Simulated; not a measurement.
# Te4Mo3: field gradients as cell or settings change, part 3 of 4

Aim: follow the field gradients at the nuclei of Te4Mo3 through further changes. The cell is a measured structure from the Crystallography Open Database (COD). Its positions were relaxed in an earlier run. Planned: z stretched by -3 %, ions relaxed; z stretched by -2 %, ions relaxed; z stretched by -1 %, ions relaxed; z stretched by +1 %, ions relaxed.

DFT, PBE, plane-wave PAW, default files, scalar-relativistic, frozen cores. Earlier steps stand in the parts before.

## Step 4: Z stretched by -1 %, ions relaxed

input.yaml, as its differences from that of step 3:

```diff
@@ -2,5 +2,5 @@
   lattice:
-    - [5.0894994403, 2.9384238719, 3.8135034]
-    - [-5.0894994403, 2.9384238719, 3.8135034]
-    - [0.0, -5.8768477438, 3.8135034]
+    - [5.0894994403, 2.9384238719, 3.8524167]
+    - [-5.0894994403, 2.9384238719, 3.8524167]
+    - [0.0, -5.8768477438, 3.8524167]
   atoms:
@@ -32,2 +32,6 @@
   efg: { quadrupole_moments_barn: { Mo: -0.022 } }
+  write_density: true
+  write_potential: true
+  elf: true
+  volumetric_format: npy
 relax:
```

Run with:

```
$ dft run input.yaml --threads 4 --pin off --max-ram 8192MiB --backend cpu --events-out ev --progress --plain --runs-dir out
```

Output:

```text
Warning: output.stress: scf.convergence.dr2_threshold = 1e-7 eV (the SCF's general default) is looser than the 1.4e-9 eV advised for a printed stress (1e-10 eV for each atom of the cell: 14). What an SCF threshold leaves in a stress goes as its square root, and in the free energy as the threshold itself, and one threshold admits the most on a small cell: of the crystals measured, under no hybrid functional and no lock of the moments, on runs that ended without the residual-converged pass, on stresses that held no estimate of that error, the worst erred by over 100 MPa in a component at 1e-7 eV an atom and by under 5 at 1e-10. Every solve of this run answers to scf.convergence.dr2_threshold, and the tensor of one is reported: a single SCF on the reported geometry and on this run's grids (its basis.xc_grid and basis.ecutrho_ratio typed), with scf.convergence.dr2_threshold at 1.4e-9 eV or tighter, prints it and tightens no other solve. Else set scf.convergence.dr2_threshold to 1.4e-9 eV or tighter. The threshold is an SCF's pass mark: one that does not reach it within its budget of iterations ends unconverged, or closes short of it on a stop that the run arms, and scf.convergence.dr2_threshold's page says what that costs each kind of run
Warning: RAYON_NUM_THREADS=4 ignored (pool sized by the plan → 4); use --threads N
Mo, Te: output.efg is read without spin–orbit coupling, which moves field gradients at and beside such atoms by some per cent and up to a factor of two; PAW files take it under magnetization.noncollinear and magnetization.spin_orbit
Engine: dft, x86_64-unknown-linux-gnu
Pseudopotentials: kind: paw
Pseudopotential: Te, paw, valence charge 16, recommended cutoff 420 eV (normal), Te.paw
Pseudopotential: Mo, paw, valence charge 14, recommended cutoff 420 eV (normal), Mo.paw
Functional definition: PBE
  parameter kappa = 0.804
  parameter beta = 0.06672455060314922
  exchange = pbe_x(kappa = kappa, mu = beta*pi^2/3)
  correlation = pbe_c(beta = beta)
Crystal: 14 atoms, lattice volume = 345.680 Å³
Basis set: ecut = 420 eV, 6709 PW (Γ), exchange–correlation on 96×96×96 points (8 copies of the dense FFT grid, shifted against one another)
Bands: 128, of which v1, the nominal top of the filled ones, is band 106 counted from 1 (105 counted from 0)
Symmetry: 6 space group operations
Space group: R-3 (ITA 148), of the structure as read, at distance tolerance 7.0e-5 Å
k-points: 23 of 125
Non-local potential: Te, projectors of the file, l = 0: 2, l = 1: 2, l = 2: 2, l = 3: 2
Non-local potential: Mo, projectors of the file, l = 0: 3, l = 1: 2, l = 2: 2, l = 3: 1
PAW form: soft (Blöchl's): semilocal exchange-correlation on the pseudo side does not see the compensation charge
PAW one-centre angular grid: Te, 590 points (default); XC on 64 Gauss nodes
PAW one-centre angular grid: Mo, 590 points (default); XC on 64 Gauss nodes
Initial density: superposition of atomic densities (neutral atoms: chi_scale 0, normalization atom), corrected by the library's trained network
Initial wavefunctions: pseudopotential atomic-orbital guess
Functional: x = pbe(κ = 0.804, μ = 0.2195149727645171), c = pbe(β = 0.06672455060314922)
SCF iter   1: F=—  HF=-85579.076644 eV  |F-HF|=—  |Δ(HF+E_count)|=         —  Δρ=4.74e-3  dr2=7.17e-2  ethr=1.77e-3  ⟨swp⟩=6.0  Hψ=10487  notcnv=0  defer=12
preconditioner: auto → LDOS  [metal: Δε(μ)=0.027 eV  Ē_g=6.808 eV  σ=0.050 eV  W_gap=0.13  n_scr=86 (ndim 8)  ℏωp=18.3 eV  f_vac=0.040  D(μ)=7.74/eV (n_scr^D=44)  β→1.0]
SCF iter   2: F=—  HF=-85579.094945 eV  |F-HF|=—  |Δ(HF+E_count)|=   1.83e-2  Δρ=1.53e-3  dr2=2.13e-2  ethr=3.38e-5  ⟨swp⟩=2.0  Hψ=4580  notcnv=0  defer=296
SCF iter   3: F=—  HF=-85579.091997 eV  |F-HF|=—  |Δ(HF+E_count)|=   2.95e-3  Δρ=7.45e-4  dr2=6.09e-3  ethr=1.01e-5  ⟨swp⟩=2.0  Hψ=4107  notcnv=0  defer=296
SCF iter   4: F=—  HF=-85579.091090 eV  |F-HF|=—  |Δ(HF+E_count)|=   9.07e-4  Δρ=2.16e-4  dr2=3.85e-4  ethr=2.87e-6  ⟨swp⟩=2.0  Hψ=3841  notcnv=0  defer=296
SCF iter   5: F=—  HF=-85579.091038 eV  |F-HF|=—  |Δ(HF+E_count)|=   5.17e-5  Δρ=4.20e-5  dr2=1.31e-5  ethr=1.81e-7  ⟨swp⟩=2.0  Hψ=3497  notcnv=0  defer=296
SCF iter   6: F=-85579.091038 eV  HF=-85579.091038 eV  |F-HF|=1.48e-7  |Δ(HF+E_count)|=   1.56e-7  Δρ=1.21e-5  dr2=5.69e-7  ethr=4.72e-9  ⟨swp⟩=10.0  Hψ=22614  notcnv=0
SCF 1 converged in 6 iterations: F = -85579.091038 eV  dr2 = 5.69e-7
  Residual-converged pass: ⟨swp⟩=1.0  Hψ=3036  notcnv=0  max |occ|·‖R‖ = 7.1e-9 eV (tolerance 1.0e-8 eV)  dr2=5.69e-7  dr2_onsite=2.54e-8  max |Δocc| = 6.3e-11
relax step   1: F+E_penalty+E_count = -85579.09103834 eV  Δ(F+E_penalty+E_count) = +0.000e0 eV  max|allowed force component| = 3.253e-1 eV/Å  Δτ_max = 0.0000 Å  (6 SCF iters, dr2 threshold 1.00e-5 eV, accepted)
Initial density: handed on by an earlier stage of this run
Initial wavefunctions: those handed on with the density
iter 1 solved again at ethr=4.30e-5 eV; its pass at ethr=3.10e-3 eV (dr2=9.11e-2 eV) is discarded
SCF iter   1: F=—  HF=-85579.076154 eV  |F-HF|=—  |Δ(HF+E_count)|=         —  Δρ=4.33e-3  dr2=8.95e-2  ethr=4.30e-5  ⟨swp⟩=1.7  Hψ=8654  notcnv=0  defer=298
preconditioner: auto → LDOS  [metal: Δε(μ)=0.007 eV  Ē_g=6.753 eV  σ=0.050 eV  W_gap=0.03  n_scr=86 (ndim 8)  ℏωp=18.3 eV  f_vac=0.033  D(μ)=8.07/eV (n_scr^D=56)  β→1.0]
SCF iter   2: F=—  HF=-85579.067942 eV  |F-HF|=—  |Δ(HF+E_count)|=   8.21e-3  Δρ=1.72e-3  dr2=1.58e-2  ethr=4.22e-5  ⟨swp⟩=2.2  Hψ=4075  notcnv=0  defer=298
SCF iter   3: F=—  HF=-85579.065070 eV  |F-HF|=—  |Δ(HF+E_count)|=   2.87e-3  Δρ=4.08e-4  dr2=1.58e-3  ethr=7.44e-6  ⟨swp⟩=2.0  Hψ=4036  notcnv=0  defer=298
SCF iter   4: F=—  HF=-85579.065246 eV  |F-HF|=—  |Δ(HF+E_count)|=   1.76e-4  Δρ=1.47e-4  dr2=1.05e-4  ethr=7.43e-7  ⟨swp⟩=2.0  Hψ=4027  notcnv=0  defer=298
SCF iter   5: F=-85579.065215 eV  HF=-85579.065215 eV  |F-HF|=3.88e-7  |Δ(HF+E_count)|=   3.10e-5  Δρ=2.86e-5  dr2=2.29e-6  ethr=3.12e-9  ⟨swp⟩=8.1  Hψ=21083  notcnv=0
SCF 2 converged in 5 iterations: F = -85579.065215 eV  dr2 = 2.29e-6
relax step   2: F+E_penalty+E_count = -85579.06521498 eV  Δ(F+E_penalty+E_count) = +2.582e-2 eV  max|allowed force component| = 4.953e-1 eV/Å  Δτ_max = 0.0886 Å  (5 SCF iters, dr2 threshold 6.61e-6 eV, rejected (line search))
SCF iter   1: F=—  HF=-85579.111453 eV  |F-HF|=—  |Δ(HF+E_count)|=         —  Δρ=2.58e-3  dr2=3.33e-2  ethr=1.58e-4  ⟨swp⟩=4.0  Hψ=5447  notcnv=0  defer=293
preconditioner: auto → LDOS  [metal: Δε(μ)=0.026 eV  Ē_g=6.782 eV  σ=0.050 eV  W_gap=0.13  n_scr=86 (ndim 8)  ℏωp=18.3 eV  f_vac=0.039  D(μ)=8.06/eV (n_scr^D=56)  β→1.0]
SCF iter   2: F=—  HF=-85579.108397 eV  |F-HF|=—  |Δ(HF+E_count)|=   3.06e-3  Δρ=9.89e-4  dr2=5.53e-3  ethr=1.57e-5  ⟨swp⟩=2.1  Hψ=3944  notcnv=0  defer=292
SCF iter   3: F=—  HF=-85579.107468 eV  |F-HF|=—  |Δ(HF+E_count)|=   9.29e-4  Δρ=2.50e-4  dr2=6.26e-4  ethr=2.61e-6  ⟨swp⟩=2.0  Hψ=4039  notcnv=0  defer=292
SCF iter   4: F=—  HF=-85579.107355 eV  |F-HF|=—  |Δ(HF+E_count)|=   1.12e-4  Δρ=8.60e-5  dr2=3.42e-5  ethr=2.95e-7  ⟨swp⟩=2.0  Hψ=4038  notcnv=0  defer=292
SCF iter   5: F=—  HF=-85579.107659 eV  |F-HF|=—  |Δ(HF+E_count)|=   3.03e-4  Δρ=1.72e-5  dr2=7.79e-7  ethr=1.62e-8  ⟨swp⟩=2.0  Hψ=4063  notcnv=0  defer=292
SCF iter   6: F=-85579.107659 eV  HF=-85579.107659 eV  |F-HF|=8.91e-9  |Δ(HF+E_count)|=   2.38e-7  Δρ=5.43e-6  dr2=7.49e-8  ethr=4.72e-11  ⟨swp⟩=9.0  Hψ=18036  notcnv=0
SCF 3 converged in 6 iterations: F = -85579.107659 eV  dr2 = 7.49e-8
relax step   3: F+E_penalty+E_count = -85579.10765912 eV  Δ(F+E_penalty+E_count) = -1.662e-2 eV  max|allowed force component| = 1.503e-2 eV/Å  Δτ_max = 0.0356 Å  (6 SCF iters, accepted)
NSCF: frozen V_eff on 23 k-points
the band table was solved once a step of the walk had ended and its energy, with any forces and stress, was formed, with the checks that follow a solve (12823 applications of the Hamiltonian). They found nothing against the state; the energy, forces and stress were not computed again (output.eigenvalues in the input reference)
SCF converged after 6 iterations
Free energy (F): -85579.107659 eV
Harris-Foulkes:  -85579.107659 eV  (|F-HF|=8.91e-9)
Internal energy: -85579.040957 eV  (E = F + TS)
E sigma→0 (E₀):  -85579.074308 eV
Entropy (-TS):   -0.066702 eV (-4.764 meV/atom)
Fermi energy:    12.393481 eV
--- Per-component energies (eV) ---
  E_band       = -2625.448282
  E_kinetic    = 4105.873119
  E_local      = -18920.791555  (includes V_loc(G=0)·N_el)
  E_nonlocal   = -1617.114082
  E_hartree    = 9965.623228
  E_xc         = -2099.284293
  E_vxc        = -2213.000526  (∫ρ·V_xc dr)
  E_paw        = -56512.286134  (= ΣΔE_a)
  E_vpaw       = -3911.648875  (= ΣTr[D̂ρ^β])
  E_aug_tail   = -0.001145  (compensation charges beyond the density's cutoff)
  E_ewald      = -20501.060096
  E_smearing   = -0.066702  (= −TS)
  E_closure    = -0.000000  (closes the sum)
  Σ components = -85579.107659   (vs F -85579.107659, Δ=0.00e0)
--- Forces (eV/Å), atoms counted from 1 ---
  atom   1  Te     0.00000000    -0.00000000    -0.01502964
  atom   2  Te     0.00000000     0.00000000     0.01502964
  atom   3  Te    -0.00102165     0.00067710    -0.00109231
  atom   4  Te    -0.00007556    -0.00122332    -0.00109231
  atom   5  Te     0.00109721     0.00054623    -0.00109231
  atom   6  Te     0.00102165    -0.00067710     0.00109231
  atom   7  Te     0.00007556     0.00122332     0.00109231
  atom   8  Te    -0.00109721    -0.00054623     0.00109231
  atom   9  Mo    -0.00268763     0.00413148     0.00936754
  atom  10  Mo    -0.00223415    -0.00439330     0.00936754
  atom  11  Mo     0.00492179     0.00026182     0.00936754
  atom  12  Mo     0.00268763    -0.00413148    -0.00936754
  atom  13  Mo     0.00223415     0.00439330    -0.00936754
  atom  14  Mo    -0.00492179    -0.00026182    -0.00936754
  max |Σ_I F_I| component: 3.47e-18 eV/Å
--- Stress (GPa, compression-positive) ---
        2.648329       0.000000       0.000000
       -0.000000       2.648329       0.000000
        0.000000      -0.000000       2.951875
  P = ⅓ Tr σ = 2.7495 GPa (27.495 kbar)
--- PAW observables at the nuclei: V_zz in 10²¹ V/m², potentials from the cell's mean, atoms counted from 1 ---
  atom   1  Te V_zz =    -7.470529   η = 0.0000   by run symmetry: allowed
            electrostatic potential = -8651.772595 V   contact ρ = none
  atom   2  Te V_zz =    -7.470529   η = 0.0000   by run symmetry: allowed
            electrostatic potential = -8651.772595 V   contact ρ = none
  atom   3  Te V_zz =   +11.003835   η = 0.7317   by run symmetry: allowed
            electrostatic potential = -8651.632149 V   contact ρ = none
  atom   4  Te V_zz =   +11.003835   η = 0.7317   by run symmetry: allowed
            electrostatic potential = -8651.632149 V   contact ρ = none
  atom   5  Te V_zz =   +11.003835   η = 0.7317   by run symmetry: allowed
            electrostatic potential = -8651.632149 V   contact ρ = none
  atom   6  Te V_zz =   +11.003835   η = 0.7317   by run symmetry: allowed
            electrostatic potential = -8651.632149 V   contact ρ = none
  atom   7  Te V_zz =   +11.003835   η = 0.7317   by run symmetry: allowed
            electrostatic potential = -8651.632149 V   contact ρ = none
  atom   8  Te V_zz =   +11.003835   η = 0.7317   by run symmetry: allowed
            electrostatic potential = -8651.632149 V   contact ρ = none
  atom   9  Mo V_zz =    +3.600748   η = 0.3469   by run symmetry: allowed   C_q = -1.9154 MHz
            electrostatic potential = -6354.496210 V   contact ρ = none
  atom  10  Mo V_zz =    +3.600748   η = 0.3469   by run symmetry: allowed   C_q = -1.9154 MHz
            electrostatic potential = -6354.496210 V   contact ρ = none
  atom  11  Mo V_zz =    +3.600748   η = 0.3469   by run symmetry: allowed   C_q = -1.9154 MHz
            electrostatic potential = -6354.496210 V   contact ρ = none
  atom  12  Mo V_zz =    +3.600748   η = 0.3469   by run symmetry: allowed   C_q = -1.9154 MHz
            electrostatic potential = -6354.496210 V   contact ρ = none
  atom  13  Mo V_zz =    +3.600748   η = 0.3469   by run symmetry: allowed   C_q = -1.9154 MHz
            electrostatic potential = -6354.496210 V   contact ρ = none
  atom  14  Mo V_zz =    +3.600748   η = 0.3469   by run symmetry: allowed   C_q = -1.9154 MHz
            electrostatic potential = -6354.496210 V   contact ρ = none
--- Band table (eV; the first three rows and the last of 23) ---
  k-point 0: bands = ["-48.2467", "-48.1494", "-48.1183", "-48.1183", "-48.0722", "-48.0722", "-24.2991", "-24.2991", "-24.2980", "-24.2958", "-24.2939", "-24.2939", "-24.2894", "-24.2870", "-24.2867", "-24.2867", "-24.2856", "-24.2856", "-24.2818", "-24.2785", "-24.2775", "-24.2775", "-24.2763", "-24.2763", "-24.2445", "-24.2445", "-24.2439", "-24.2424", "-24.2424", "-24.2414", "-24.2378", "-24.2373", "-24.2350", "-24.2350", "-24.2344", "-24.2344", "-24.1268", "-24.1268", "-24.1266", "-24.1266", "-24.1117", "-24.1117", "-24.1113", "-24.1113", "-24.1068", "-24.1062", "-22.7516", "-22.6181", "-22.5586", "-22.5570", "-22.5570", "-22.5496", "-22.5496", "-22.2376", "-22.2376", "-22.1765", "-22.0277", "-22.0277", "-22.0229", "-22.0131", "-21.9334", "-21.9334", "-21.9306", "-21.9306", "-0.1393", "1.2290", "1.2290", "1.4192", "1.6002", "1.6002", "1.6123", "1.9862", "7.1793", "7.1793", "7.3552", "7.8275", "7.8275", "7.9030", "8.3983", "8.3983", "8.4088", "8.4871", "8.8032", "8.8032", "9.1804", "9.4903", "9.4903", "9.7302", "9.9121", "9.9121", "10.4993", "10.7255", "10.7255", "10.7544", "10.9745", "10.9893", "10.9893", "10.9926", "10.9926", "11.4561", "11.4902", "11.4902", "11.7688", "12.1983", "12.1983", "12.3658", "13.0378", "13.0378", "13.9920", "13.9920", "14.0613", "14.0613", "14.1567", "14.5367", "14.8412", "15.1059", "15.1059", "15.2871", "15.3031", "15.3031", "15.7551", "15.7551", "15.7967", "15.9455", "15.9455", "16.7195", "16.9351", "17.8537"]
  k-point 1: bands = ["-48.2465", "-48.1496", "-48.1186", "-48.1183", "-48.0722", "-48.0719", "-24.3002", "-24.2995", "-24.2981", "-24.2949", "-24.2938", "-24.2936", "-24.2893", "-24.2872", "-24.2869", "-24.2866", "-24.2857", "-24.2856", "-24.2816", "-24.2785", "-24.2782", "-24.2773", "-24.2761", "-24.2750", "-24.2446", "-24.2445", "-24.2438", "-24.2428", "-24.2423", "-24.2414", "-24.2377", "-24.2371", "-24.2356", "-24.2353", "-24.2341", "-24.2340", "-24.1269", "-24.1268", "-24.1266", "-24.1264", "-24.1117", "-24.1117", "-24.1113", "-24.1113", "-24.1067", "-24.1062", "-22.7507", "-22.6189", "-22.5609", "-22.5591", "-22.5560", "-22.5498", "-22.5461", "-22.2377", "-22.2368", "-22.1768", "-22.0283", "-22.0276", "-22.0239", "-22.0118", "-21.9373", "-21.9340", "-21.9301", "-21.9269", "-0.0455", "1.0432", "1.2700", "1.4016", "1.5153", "1.6135", "1.7186", "1.9649", "7.1614", "7.2107", "7.5594", "7.7171", "7.7714", "7.9592", "8.1528", "8.2994", "8.4161", "8.7432", "8.9104", "8.9300", "9.2971", "9.4722", "9.5420", "9.7531", "9.8352", "9.9810", "10.2832", "10.6774", "10.7773", "10.8200", "10.8724", "10.9216", "10.9776", "11.0896", "11.1495", "11.2995", "11.5294", "11.5513", "11.7165", "12.1647", "12.2046", "12.3657", "12.8354", "12.9655", "13.8563", "13.9906", "14.0664", "14.2206", "14.2958", "14.5790", "14.8233", "14.9796", "15.1558", "15.1803", "15.2126", "15.2653", "15.5144", "15.7352", "15.7824", "16.0079", "16.0487", "16.6552", "17.0613", "17.4183"]
  k-point 2: bands = ["-48.2463", "-48.1499", "-48.1191", "-48.1183", "-48.0722", "-48.0713", "-24.3014", "-24.3003", "-24.2981", "-24.2948", "-24.2934", "-24.2931", "-24.2889", "-24.2880", "-24.2866", "-24.2865", "-24.2859", "-24.2854", "-24.2815", "-24.2793", "-24.2778", "-24.2774", "-24.2754", "-24.2737", "-24.2447", "-24.2444", "-24.2437", "-24.2432", "-24.2422", "-24.2416", "-24.2373", "-24.2367", "-24.2364", "-24.2359", "-24.2339", "-24.2336", "-24.1269", "-24.1268", "-24.1266", "-24.1263", "-24.1118", "-24.1116", "-24.1113", "-24.1112", "-24.1066", "-24.1063", "-22.7493", "-22.6201", "-22.5642", "-22.5601", "-22.5536", "-22.5502", "-22.5441", "-22.2379", "-22.2356", "-22.1774", "-22.0291", "-22.0272", "-22.0250", "-22.0103", "-21.9405", "-21.9347", "-21.9296", "-21.9240", "0.2127", "0.6468", "1.3667", "1.4498", "1.4722", "1.5581", "1.7449", "1.9443", "7.2093", "7.2715", "7.4602", "7.4993", "7.9076", "8.0418", "8.3033", "8.3977", "8.4812", "8.7607", "8.8379", "9.1396", "9.2938", "9.4739", "9.5701", "9.8189", "9.9184", "10.1332", "10.3325", "10.4092", "10.6215", "10.6964", "10.7565", "10.9008", "11.0010", "11.1387", "11.1780", "11.3734", "11.5171", "11.6237", "11.7010", "12.0658", "12.2027", "12.3304", "12.6776", "12.7710", "13.8319", "13.9223", "14.1635", "14.3813", "14.4263", "14.6705", "14.7968", "14.8524", "14.9175", "15.0228", "15.1527", "15.3058", "15.4658", "15.6344", "15.6848", "15.9975", "16.1118", "16.7610", "17.3379", "17.4061"]
  k-point 22: bands = ["-48.2454", "-48.1507", "-48.1195", "-48.1195", "-48.0709", "-48.0709", "-24.3053", "-24.2980", "-24.2974", "-24.2953", "-24.2946", "-24.2919", "-24.2902", "-24.2896", "-24.2870", "-24.2868", "-24.2863", "-24.2850", "-24.2806", "-24.2781", "-24.2779", "-24.2754", "-24.2752", "-24.2714", "-24.2450", "-24.2449", "-24.2434", "-24.2430", "-24.2425", "-24.2423", "-24.2375", "-24.2374", "-24.2360", "-24.2359", "-24.2339", "-24.2333", "-24.1268", "-24.1267", "-24.1264", "-24.1264", "-24.1116", "-24.1116", "-24.1114", "-24.1114", "-24.1065", "-24.1063", "-22.7433", "-22.6234", "-22.5630", "-22.5627", "-22.5622", "-22.5440", "-22.5433", "-22.2351", "-22.2350", "-22.1801", "-22.0326", "-22.0250", "-22.0244", "-22.0073", "-21.9451", "-21.9441", "-21.9218", "-21.9211", "0.8140", "1.0521", "1.1288", "1.1729", "1.2666", "1.3215", "1.5415", "1.6782", "7.4411", "7.4856", "7.6509", "7.6938", "7.8187", "8.1707", "8.4014", "8.5484", "8.6950", "8.8101", "8.9774", "9.1625", "9.5425", "9.5941", "9.7274", "9.8504", "10.0332", "10.1104", "10.2140", "10.3116", "10.4883", "10.6733", "10.7927", "10.9367", "10.9773", "11.0277", "11.1965", "11.3538", "11.4128", "11.5026", "11.6701", "11.7534", "11.9086", "11.9194", "12.4694", "12.5818", "13.8970", "13.9023", "14.1843", "14.3023", "14.3856", "14.4473", "14.6638", "14.7151", "14.7899", "14.8563", "14.9769", "15.0501", "15.3251", "15.6029", "15.6686", "16.2072", "16.3338", "16.4686", "17.1915", "17.7082"]
--- Relaxed structure (3 steps of the walk, 2 accepted, 0 SCFs on fresh bases) ---
  F+E_penalty+E_count = -85579.10765912 eV   max|allowed force component| = 1.503e-2 eV/Å
  atoms:
    - { symbol: Te, position: [0.29585857197778653, 0.29585857197778653, 0.29585857197778653] }
    - { symbol: Te, position: [0.7041414280222136, 0.7041414280222136, 0.7041414280222136] }
    - { symbol: Te, position: [0.8740828428735321, 0.6186343441692926, 0.24717784324151554] }
    - { symbol: Te, position: [0.24717784324151554, 0.8740828428735321, 0.6186343441692926] }
    - { symbol: Te, position: [0.6186343441692925, 0.24717784324151554, 0.8740828428735321] }
    - { symbol: Te, position: [0.12591715712646795, 0.3813656558307075, 0.7528221567584845] }
    - { symbol: Te, position: [0.7528221567584844, 0.125917157126468, 0.3813656558307075] }
    - { symbol: Te, position: [0.3813656558307076, 0.7528221567584845, 0.1259171571264679] }
    - { symbol: Mo, position: [0.9575731001134689, 0.26018977799740656, 0.08071930221386087] }
    - { symbol: Mo, position: [0.08071930221386087, 0.9575731001134691, 0.26018977799740645] }
    - { symbol: Mo, position: [0.26018977799740645, 0.08071930221386087, 0.9575731001134691] }
    - { symbol: Mo, position: [0.042426899886531144, 0.7398102220025936, 0.9192806977861392] }
    - { symbol: Mo, position: [0.9192806977861393, 0.04242689988653092, 0.7398102220025936] }
    - { symbol: Mo, position: [0.7398102220025935, 0.9192806977861392, 0.04242689988653103] }
--- Löwdin populations: 14 sites ---
  site symbol       q [e]
     0     Te     15.9691
     1     Te     15.9691
     2     Te     15.9142
     3     Te     15.9142
     4     Te     15.9142
     5     Te     15.9142
     6     Te     15.9142
     7     Te     15.9142
     8     Mo     13.9497
     9     Mo     13.9497
    10     Mo     13.9497
    11     Mo     13.9497
    12     Mo     13.9497
    13     Mo     13.9497
  spilling = 0.004143 (of n_electrons = 212.000000)
```

Run time: 33 s. Hardware: 4 threads of Intel Xeon Platinum 8375C at 2.90GHz (Ice Lake), shared host; peak memory 1.7 GiB.

Step by step:

| step | energy change (eV) | largest force component (eV/Å) |
| --- | --- | --- |
| 1 | 0.0000 | 0.325 |
| 2 (rejected) | 0.0258 | 0.495 |
| 3 | -0.0166 | 0.015 |

Atom 2 and its like (Te) moved farthest, 0.036 Å; the mean move was 0.016 Å.

At the end: no gap over 0.1 eV on the mesh, largest force 0.015 eV/Å, pressure 2.7 GPa.

Beside the values of step 2 (V_zz in 10²¹ V/m²):

| site | atoms | V_zz, step 2 | V_zz, step 4 | η, step 2 | η, step 4 |
| --- | --- | --- | --- | --- | --- |
| Te1 | 1, 2 | -6.51 | -7.47 | 0.00 | 0.00 |
| Te3 | 3, 4, 5, … | 10.54 | 11.00 | 0.56 | 0.73 |
| Mo | 9, 10, 11, … | 3.77 | 3.60 | 0.37 | 0.35 |

The sizes of the gradients above 0.15 moved by 4 % in the median, 15 % at the site that moves most (small gradients counted from 0.15; Te1, -6.51 to -7.47). With rigid cores the core electrons don't respond to the crystal's field.

(Part 3 of 4 ends here.)
